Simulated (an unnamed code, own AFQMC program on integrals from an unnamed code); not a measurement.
# TiO (singlet): quantum Monte Carlo beside coupled cluster, def2-TZVPP

How near does AFQMC come to the top of the ladder for TiO (singlet)?

Computed with the unnamed code, Gaussian basis, and an in-house AFQMC program on its integrals; all values are calculated. Level: def2-TZVPP, frozen cores.

To be run: CCSD(T) on RHF; PBE (unrestricted); CCSDT(Q) on RHF; r2SCAN (unrestricted); PBE0 (unrestricted); B3LYP (unrestricted); wB97M-V (unrestricted); B2PLYP (unrestricted); Phaseless AFQMC, CISD trial on RHF; Phaseless AFQMC, single-determinant trial on RHF; Free-projection AFQMC, CISD trial on RHF; UHF; CCSD(T) on UHF; CCSDT(Q) on UHF; Phaseless AFQMC, CISD trial on UHF; Phaseless AFQMC, single-determinant trial on UHF.

1 further run of the same task is left out (it didn't finish).

## (1) What is computed

The geometry is a PBE0/def2-TZVP stationary point (not a proven minimum).

2 atoms, charge 0, spin multiplicity 1.

Atoms are counted from 1 here; the program's logs count them from 0.

Bond lengths: Ti1–O2 1.581 Å.

## (2) CCSD(T) on RHF

in.yaml reads:

```yaml
crystal:
  periodic: [false, false, false]
  atoms:
    - {symbol: Ti, position_ang: [0.000000, 0.000000, 0.000000]}
    - {symbol: O, position_ang: [0.000000, 0.000000, 1.581349]}
basis:
  gaussian: {orbitals: def2-TZVPP}
magnetization: {spin_polarized: false}
correlation: {method: ccsd_t, electrons: outside_noble_gas, hamiltonian_folder: ham}
```

Command:

```bash
$ dft run in.yaml --threads 1 --pin off --events-out ev --progress --plain --max-ram 24576MiB --backend cuda --devices 0, --max-vram 18GiB
```

The program printed, shortened:

```text
Functional definition: HF
  name "HF"
  cite "Fock, Z. Phys. 61, 126 (1930) doi:10.1007/BF01340294"
  parent pbe
[...]
647 factors; integrals over basis functions are off by at most 9.0e-4 eV
[...]
mean field -25122.16244563 eV, -923.2224414638 hartree, gradient 1.8e-6 eV, S^2 0.000000; 8 other end points of the search recorded, 0 dependent functions left out; unrestricted orbitals would lower it
[...]
determinant -25122.16244563 eV, -923.2224414638 hartree, with singles and doubles -25132.49677157 eV, -923.6022209369 hartree
determinant -25121.57594702 eV, -923.2008880372 hartree, with singles and doubles -25131.10307213 eV, -923.5510034274 hartree
determinant -25119.55584614 eV, -923.1266506992 hartree, with singles and doubles -25129.68754218 eV, -923.4989836611 hartree
unrestricted determinant -25124.17952273 eV, -923.2965676799 hartree, S^2 1.0100
10 core orbitals not correlated: weight in the atoms' cores, before any rotation towards them, 0.978 or more for the frozen orbitals, at most 0.018 for the correlated occupied ones
reference -25122.16244563 eV, -923.2224414638 hartree; 5, 5 occupied and 80, 80 virtual orbitals, 647 factors
second order -11.00780647 eV of doubles, -0.00000000 eV of singles
cycle   1  -10.16783416 eV  change   -7.4e-1 eV  update   3.7e-2
[...]
cycle  19  -10.24463945 eV  change    2.0e-6 eV  update   7.1e-6
perturbative correction -0.98701638 eV, -0.0362721831 hartree
Total energy: -25133.39410147 eV, -923.6351972026 hartree
```

Wall time 16 s (1 × NVIDIA H100 80GB HBM3 with 1 thread of AMD EPYC 7R13 (Zen 3), shared host); peak host memory 0.79 GiB.

From the report: correlation -11.2317 eV; T1 0.046; largest double amplitude 0.14.

This run also writes the integrals to the folder ham.

## (3) PBE (unrestricted)

in.yaml reads:

```yaml
crystal:
  periodic: [false, false, false]
  atoms:
    - {symbol: Ti, position_ang: [0.000000, 0.000000, 0.000000]}
    - {symbol: O, position_ang: [0.000000, 0.000000, 1.581349]}
basis:
  gaussian: {orbitals: def2-TZVPP}
magnetization: {spin_polarized: true, initial_magnetization: 0}
hamiltonian: {xc: {name: PBE}}
output: {orbitals: {seedname: orbitals}}
```

Command:

```bash
$ dft run in.yaml --threads 1 --pin off --events-out ev --progress --plain --max-ram 8192MiB --backend cpu
```

The program printed, shortened:

```text
Functional definition: PBE
  name "PBE"
  cite "Perdew, Burke & Ernzerhof, Phys. Rev. Lett. 77, 3865 (1996) doi:10.1103/PhysRevLett.77.3865"
  parent pbe
[...]
583 factors; their error is unknown
[...]
mean field -25154.32551789 eV, -924.4044125681 hartree, gradient 1.4e-6 eV, S^2 0.957394; 9 other end points of the search recorded, 0 dependent functions left out
reference -25154.32555571 eV, -924.4044139579 hartree; 15, 15 occupied and 80, 80 virtual orbitals, 583 factors
Total energy: -25154.32555571 eV, -924.4044139579 hartree
```

Run time: 23 s. Hardware: 1 thread of AMD EPYC 7R13 (Zen 3), shared host; peak memory 0.73 GiB.

From the report: ⟨S²⟩ of the determinant 0.957 (pure singlet: 0.00). The determinant is far from a pure spin state, so its energy mixes those of several spin states (harmless only where they are near-degenerate, as at dissociation).

## (4) CCSDT(Q) on RHF

in.yaml reads:

```yaml
crystal:
  periodic: [false, false, false]
  atoms:
    - {symbol: Ti, position_ang: [0.000000, 0.000000, 0.000000]}
    - {symbol: O, position_ang: [0.000000, 0.000000, 1.581349]}
basis:
  gaussian: {orbitals: def2-TZVPP}
magnetization: {spin_polarized: false}
correlation: {method: ccsdt_q, electrons: outside_noble_gas}
```

Command:

```bash
$ dft run in.yaml --threads 1 --pin off --events-out ev --progress --plain --max-ram 24576MiB --backend cuda --devices 0, --max-vram 18GiB
```

The program printed, shortened:

```text
Functional definition: HF
  name "HF"
  cite "Fock, Z. Phys. 61, 126 (1930) doi:10.1007/BF01340294"
  parent pbe
[...]
1182 factors; integrals over basis functions are off by at most 2.1e-7 eV
[...]
mean field -25122.16245086 eV, -923.2224416559 hartree, gradient 2.7e-6 eV, S^2 0.000000; 8 other end points of the search recorded, 0 dependent functions left out; unrestricted orbitals would lower it
[...]
determinant -25122.16245086 eV, -923.2224416559 hartree, with singles and doubles -25132.49644629 eV, -923.6022089832 hartree
determinant -25121.57596082 eV, -923.2008885445 hartree, with singles and doubles -25131.10559822 eV, -923.5510962593 hartree
determinant -25119.55585014 eV, -923.1266508462 hartree, with singles and doubles -25129.61839482 eV, -923.4964425425 hartree
unrestricted determinant -25124.17953017 eV, -923.2965679533 hartree, S^2 1.0100
10 core orbitals not correlated: weight in the atoms' cores, before any rotation towards them, 0.978 or more for the frozen orbitals, at most 0.018 for the correlated occupied ones
reference -25122.16245086 eV, -923.2224416559 hartree; 5, 5 occupied and 80, 80 virtual orbitals, 1182 factors
second order -11.00782697 eV of doubles, -0.00000000 eV of singles
cycle   1  -8.96235372 eV  change     2.0e0 eV  update   2.9e-1
[...]
cycle  25  -11.19205375 eV  change   -4.1e-7 eV  update   8.2e-7
perturbative correction -0.08837070 eV, -0.0032475634 hartree
Total energy: -25133.44287531 eV, -923.6369896083 hartree
```

It took 23 s on 1 × NVIDIA H100 80GB HBM3 with 1 thread of AMD EPYC 7R13 (Zen 3), shared host; peak host memory 0.81 GiB.

From the report: correlation -11.2804 eV; T1 0.048; largest double amplitude 0.16.

## (5) r2SCAN (unrestricted)

in.yaml, as its differences from that of step 4:

```diff
@@ -7,3 +7,3 @@
   gaussian: {orbitals: def2-TZVPP}
-magnetization: {spin_polarized: false}
-correlation: {method: ccsdt_q, electrons: outside_noble_gas}
+magnetization: {spin_polarized: true, initial_magnetization: 0}
+hamiltonian: {xc: {name: r2SCAN}}
```

Command:

```bash
$ dft run in.yaml --threads 1 --pin off --events-out ev --progress --plain --max-ram 8192MiB --backend cpu
```

The program printed, shortened:

```text
Functional definition: r2SCAN
  name "r2SCAN"
  cite "Furness, Kaplan, Ning, Perdew & Sun, J. Phys. Chem. Lett. 11, 8208 (2020) doi:10.1021/acs.jpclett.0c02405"
  cite "Furness, Kaplan, Ning, Perdew & Sun, J. Phys. Chem. Lett. 11, 9248 (2020) doi:10.1021/acs.jpclett.0c03077"
  parent r2scan
[...]
583 factors; their error is unknown
[...]
mean field -25160.34572552 eV, -924.6256511179 hartree, gradient 2.7e-6 eV, S^2 0.994334; 16 other end points of the search recorded, 0 dependent functions left out
reference -25160.34575194 eV, -924.6256520890 hartree; 15, 15 occupied and 80, 80 virtual orbitals, 583 factors
Total energy: -25160.34575194 eV, -924.6256520890 hartree
```

Wall time 71 s (1 thread of AMD EPYC 7R13 (Zen 3), shared host); peak memory 0.73 GiB.

From the report: ⟨S²⟩ of the determinant 0.994 (pure singlet: 0.00). The determinant is far from a pure spin state, so its energy mixes those of several spin states (harmless only where they are near-degenerate, as at dissociation).

## (6) PBE0 (unrestricted)

in.yaml, as its differences from that of step 5:

```diff
@@ -8,2 +8,3 @@
 magnetization: {spin_polarized: true, initial_magnetization: 0}
-hamiltonian: {xc: {name: r2SCAN}}
+hamiltonian: {xc: {name: PBE0}}
+output: {orbitals: {seedname: orbitals}}
```

Launched as before.

The program printed, shortened:

```text
Functional definition: PBE0
  name "PBE0"
  cite "Adamo & Barone, J. Chem. Phys. 110, 6158 (1999) doi:10.1063/1.478522"
  cite "Perdew, Burke & Ernzerhof, Phys. Rev. Lett. 77, 3865 (1996) doi:10.1103/PhysRevLett.77.3865"
  parent pbe
[...]
663 factors; their error is unknown
[...]
mean field -25154.43449738 eV, -924.4084174907 hartree, gradient 1.7e-5 eV, S^2 1.002400; 8 other end points of the search recorded, 0 dependent functions left out
reference -25154.43453147 eV, -924.4084187436 hartree; 15, 15 occupied and 80, 80 virtual orbitals, 663 factors
Total energy: -25154.43453147 eV, -924.4084187436 hartree
```

It took 17 s on 1 thread of AMD EPYC 7R13 (Zen 3), shared host; peak memory 1.6 GiB.

From the report: ⟨S²⟩ of the determinant 1.002 (pure singlet: 0.00). The determinant is far from a pure spin state, so its energy mixes those of several spin states (harmless only where they are near-degenerate, as at dissociation).

## (7) B3LYP (unrestricted)

in.yaml, as its differences from that of step 6:

```diff
@@ -8,3 +8,2 @@
 magnetization: {spin_polarized: true, initial_magnetization: 0}
-hamiltonian: {xc: {name: PBE0}}
-output: {orbitals: {seedname: orbitals}}
+hamiltonian: {xc: {name: B3LYP}}
```

Same command.

The program printed, shortened:

```text
Functional definition: B3LYP
  name "B3LYP"
  cite "Stephens, Devlin, Chabalowski & Frisch, J. Phys. Chem. 98, 11623 (1994) doi:10.1021/j100096a001"
  cite "Becke, Phys. Rev. A 38, 3098 (1988) doi:10.1103/PhysRevA.38.3098"
  cite "Lee, Yang & Parr, Phys. Rev. B 37, 785 (1988) doi:10.1103/PhysRevB.37.785"
  cite "Vosko, Wilk & Nusair, Can. J. Phys. 58, 1200 (1980) doi:10.1139/p80-159"
[...]
649 factors; their error is unknown
[...]
mean field -25162.66439326 eV, -924.7108605856 hartree, gradient 1.8e-5 eV, S^2 1.002172; 7 other end points of the search recorded, 0 dependent functions left out
reference -25162.66457818 eV, -924.7108673815 hartree; 15, 15 occupied and 80, 80 virtual orbitals, 649 factors
Total energy: -25162.66457818 eV, -924.7108673815 hartree
```

Wall time 16 s (1 thread of AMD EPYC 7R13 (Zen 3), shared host); peak memory 1.6 GiB.

From the report: ⟨S²⟩ of the determinant 1.002 (pure singlet: 0.00). The determinant is far from a pure spin state, so its energy mixes those of several spin states (harmless only where they are near-degenerate, as at dissociation).

## (8) wB97M-V (unrestricted)

in.yaml, as its differences from that of step 7:

```diff
@@ -8,2 +8,3 @@
 magnetization: {spin_polarized: true, initial_magnetization: 0}
-hamiltonian: {xc: {name: B3LYP}}
+hamiltonian: {xc: {name: wB97M-V}}
+output: {orbitals: {seedname: orbitals}}
```

Launched as before.

The program printed, shortened:

```text
Functional definition: wB97M-V
  name "wB97M-V"
  cite "Mardirossian & Head-Gordon, J. Chem. Phys. 144, 214110 (2016) doi:10.1063/1.4952647"
  cite "Becke, J. Chem. Phys. 107, 8554 (1997) doi:10.1063/1.475007"
  cite "Vydrov & Van Voorhis, J. Chem. Phys. 133, 244103 (2010) doi:10.1063/1.3521275"
  # Of w^i u^j: cxij and so on, Table III.
[...]
  gx(w, u) = 1 - cx + cx01*u + cx10*w
  gss(w, u) = css00 + css04*u^4 + css10*w + css20*w^2 + css43*w^4*u^3
  gos(w, u) = cos00 + cos10*w + (cos20 + cos21*u)*w^2 + (cos60 + cos61*u)*w^6
[...]
      + integral(e_c_pw_mod_opposite_spin*gos(b97_w_opposite, b97_u_opposite)) + vv10(b, c)
615 factors; their error is unknown
107 factors; integrals over basis functions are off by at most 1.6e-4 eV
[...]
mean field -25159.95199144 eV, -924.6111816574 hartree, gradient 2.0e-5 eV, S^2 1.003790; 6 other end points of the search recorded, 0 dependent functions left out
reference -25159.95203378 eV, -924.6111832132 hartree; 15, 15 occupied and 80, 80 virtual orbitals, 615 factors
Total energy: -25159.95203378 eV, -924.6111832132 hartree
```

Wall time 39 s (1 thread of AMD EPYC 7R13 (Zen 3), shared host); peak memory 1.6 GiB.

From the report: ⟨S²⟩ of the determinant 1.004 (pure singlet: 0.00). The determinant is far from a pure spin state, so its energy mixes those of several spin states (harmless only where they are near-degenerate, as at dissociation).

## (9) B2PLYP (unrestricted)

in.yaml, as its differences from that of step 8:

```diff
@@ -8,3 +8,3 @@
 magnetization: {spin_polarized: true, initial_magnetization: 0}
-hamiltonian: {xc: {name: wB97M-V}}
-output: {orbitals: {seedname: orbitals}}
+hamiltonian: {xc: {name: B2PLYP}}
+correlation: {electrons: outside_noble_gas}
```

Launched as before.

The program printed, shortened:

```text
Functional definition: B2PLYP
  name "B2PLYP"
  cite "Grimme, J. Chem. Phys. 124, 034108 (2006) doi:10.1063/1.2148954"
  cite "Becke, Phys. Rev. A 38, 3098 (1988) doi:10.1103/PhysRevA.38.3098"
  cite "Lee, Yang & Parr, Phys. Rev. B 37, 785 (1988) doi:10.1103/PhysRevB.37.785"
[...]
647 factors; integrals over basis functions are off by at most 9.0e-4 eV
[...]
mean field -25150.86827265 eV, -924.2773611491 hartree, gradient 7.6e-6 eV, S^2 1.004310; 6 other end points of the search recorded, 0 dependent functions left out
10 core orbitals not correlated: weight in the atoms' cores, before any rotation towards them, 0.975 or more for the frozen orbitals, at most 0.021 for the correlated occupied ones
reference -25150.86838837 eV, -924.2773654018 hartree; 5, 5 occupied and 80, 80 virtual orbitals, 647 factors
second order -13.09574489 eV of doubles, -0.00000000 eV of singles
Total energy: -25154.40423949 eV, -924.4073055337 hartree
```

It took 11 s on 1 thread of AMD EPYC 7R13 (Zen 3), shared host; peak memory 1.6 GiB.

From the report: ⟨S²⟩ of the determinant 1.004 (pure singlet: 0.00). The determinant is far from a pure spin state, so its energy mixes those of several spin states (harmless only where they are near-degenerate, as at dissociation).

## (10) Phaseless AFQMC, CISD trial on RHF

It reads the integrals that the CCSD(T) run on this determinant wrote.

Command:

```bash
$ afqmc ham --method phaseless --trial cisd --walkers 1800 --populations 20 --least-time 60 --time-step 0.005 --steps-per-block 50 --equilibration-blocks 40 --max-blocks 4000 --target-error 0.00019 --factor-cut 1e-05 --seed 5006 --release-times 0.24,0.5,1,1.5 --release-step 0.02 --release-every 3 --taylor-order 6
```

The program printed:

```text
orbitals 85  electrons 5 5  factors 622 of 647
reference energy -923.22244146 Eh
CCSD correlation -0.37648367 Eh in 16 cycles, weight of the determinant in the CISD state 0.8068
energy of the start -923.598956 Eh
 block  time / (1/Eh)  mean weight  energy / Eh
     1     0.250  1.0003  -923.600571
     2     0.500  1.0008  -923.610746
     3     0.750  0.9996  -923.616265
     4     1.000  0.9995  -923.622889
     5     1.250  1.0006  -923.623409
     6     1.500  0.9999  -923.626095
     7     1.750  1.0005  -923.630408
     8     2.000  0.9996  -923.638551
     9     2.250  0.9996  -923.637234
    10     2.500  1.0000  -923.634226
    12     3.000  1.0004  -923.637585
    23     5.750  0.9996  -923.639786
    34     8.500  0.9999  -923.635862
    45    11.250  0.9998  -923.637663
    56    14.000  1.0002  -923.632161
    67    16.750  1.0005  -923.635314
    78    19.500  1.0004  -923.633647
    89    22.250  0.9997  -923.635816
   100    25.000  0.9985  -923.627266
   111    27.750  1.0000  -923.623862
   122    30.500  0.9998  -923.640393
   133    33.250  0.9999  -923.631128
   144    36.000  0.9995  -923.633596
   155    38.750  0.9993  -923.635179
   166    41.500  1.0004  -923.632235
   177    44.250  1.0008  -923.640912
   188    47.000  0.9996  -923.634722
   199    49.750  0.9996  -923.629584
   210    52.500  1.0005  -923.631187
   221    55.250  1.0000  -923.631408
   232    58.000  0.9998  -923.629289
   243    60.750  1.0002  -923.631404
   254    63.500  1.0005  -923.631963
   265    66.250  0.9995  -923.632855
   276    69.000  1.0000  -923.641820
   287    71.750  1.0001  -923.630563
   298    74.500  0.9989  -923.637665
   309    77.250  1.0000  -923.629385
   320    80.000  0.9999  -923.629115
   331    82.750  0.9995  -923.636194
   342    85.500  1.0007  -923.633383
   353    88.250  1.0007  -923.637098
   364    91.000  0.9992  -923.635945
   375    93.750  0.9999  -923.651134
   386    96.500  1.0002  -923.639921
   397    99.250  0.9999  -923.631048
   408   102.000  1.0004  -923.637840
   419   104.750  1.0003  -923.635407
   430   107.500  1.0002  -923.628623
   441   110.250  1.0003  -923.635669
error from the spread of 20 populations
released: time / (1/Eh)  energy / Eh  error  mean overlap
  0.24  -923.633960  0.000334  0.9976
  0.50  -923.634699  0.000442  0.9958
  1.00  -923.635588  0.000512  0.9945
  1.50  -923.636547  0.000781  0.9916
energy -923.633258 +/- 0.000348 Eh
```

Energy -25133.3413 ± 0.0095 eV. Caveats: constraint bias not in the error; error above the target.

## (11) Phaseless AFQMC, single-determinant trial on RHF

It reads the integrals that the CCSD(T) run on this determinant wrote.

Command:

```bash
$ afqmc ham --method phaseless --trial hf --walkers 1800 --populations 20 --least-time 40 --time-step 0.005 --steps-per-block 20 --equilibration-blocks 160 --max-blocks 4000 --target-error 0.0009500000000000001 --factor-cut 1e-05 --seed 7798 --taylor-order 6
```

The program printed:

```text
orbitals 85  electrons 5 5  factors 622 of 647
reference energy -923.22244146 Eh
CCSD correlation -0.37648367 Eh in 16 cycles, weight of the determinant in the CISD state 0.8068
energy of the start -923.222442 Eh
 block  time / (1/Eh)  mean weight  energy / Eh
     1     0.100  1.0021  -923.343368
     2     0.200  1.0034  -923.412297
     3     0.300  1.0036  -923.459502
     4     0.400  1.0023  -923.494144
     5     0.500  1.0021  -923.513204
     6     0.600  1.0015  -923.530597
     7     0.700  1.0012  -923.547962
     8     0.800  1.0009  -923.556265
     9     0.900  1.0010  -923.557425
    10     1.000  0.9999  -923.564949
    39     3.900  1.0001  -923.625443
    77     7.700  1.0003  -923.638035
   115    11.500  1.0007  -923.644676
   153    15.300  0.9999  -923.651619
   191    19.100  1.0008  -923.638600
   229    22.900  1.0003  -923.644019
   267    26.700  1.0010  -923.654379
   305    30.500  1.0007  -923.646789
   343    34.300  1.0002  -923.642148
   381    38.100  0.9998  -923.643515
   419    41.900  1.0009  -923.629045
   457    45.700  0.9996  -923.637920
   495    49.500  1.0000  -923.636206
   533    53.300  1.0005  -923.622536
   571    57.100  0.9997  -923.610319
   609    60.900  1.0012  -923.635286
   647    64.700  1.0000  -923.611654
   685    68.500  1.0003  -923.648954
   723    72.300  0.9990  -923.640956
   761    76.100  1.0015  -923.643564
   799    79.900  1.0009  -923.644678
   837    83.700  0.9992  -923.615599
   875    87.500  0.9987  -923.647581
   913    91.300  1.0001  -923.635339
   951    95.100  1.0002  -923.637505
   989    98.900  1.0002  -923.636315
  1027   102.700  1.0010  -923.635341
  1065   106.500  1.0011  -923.664359
  1103   110.300  1.0003  -923.619955
  1141   114.100  0.9994  -923.620837
  1179   117.900  0.9991  -923.654148
  1217   121.700  0.9997  -923.634438
  1255   125.500  0.9993  -923.615968
  1293   129.300  0.9994  -923.650473
  1331   133.100  0.9998  -923.641591
  1369   136.900  0.9999  -923.631240
  1407   140.700  1.0007  -923.636895
  1445   144.500  1.0014  -923.666370
  1483   148.300  1.0002  -923.640746
  1521   152.100  1.0004  -923.659520
error from the spread of 20 populations
energy -923.638142 +/- 0.001224 Eh
```

Energy -25133.4742 ± 0.0333 eV. Caveats: constraint bias not in the error.

## (12) Free-projection AFQMC, CISD trial on RHF

It reads the integrals that the CCSD(T) run on this determinant wrote.

Command:

```bash
$ afqmc ham --method free --trial cisd --walkers 1800 --time-step 0.03 --max-blocks 4000 --target-error 0.00038 --factor-cut 1e-05 --seed 1717 --times 0,0.21,0.42,0.81,1.2,1.8,2.4,3 --taylor-order 8
```

The program printed:

```text
orbitals 85  electrons 5 5  factors 622 of 647
reference energy -923.22244146 Eh
CCSD correlation -0.37648367 Eh in 16 cycles, weight of the determinant in the CISD state 0.8068
repeat  energy at the last time / Eh  error
    10  -923.630500  0.002559
    20  -923.633069  0.001669
    30  -923.632402  0.001370
    40  -923.633173  0.001224
    50  -923.633132  0.001166
    60  -923.633543  0.001053
    70  -923.633058  0.000987
    80  -923.633118  0.000903
    90  -923.633401  0.000845
   100  -923.633409  0.000786
   110  -923.633355  0.000766
   120  -923.633258  0.000729
   130  -923.633142  0.000708
time / (1/Eh)  energy / Eh  error  mean overlap
  0.00  -923.598851  0.000186  1.2394
  0.21  -923.614966  0.000190  1.2394
  0.42  -923.621177  0.000206  1.2437
  0.81  -923.626939  0.000206  1.2482
  1.20  -923.629711  0.000278  1.2580
  1.80  -923.631696  0.000364  1.2752
  2.40  -923.633563  0.000503  1.2901
  3.00  -923.633142  0.000708  1.3150
energy -923.633142 +/- 0.000708 Eh
```

Energy -25133.3382 ± 0.0193 eV. Caveats: remainder of the start not in the error; error above the target.

(Continued in part 2 of 2.)
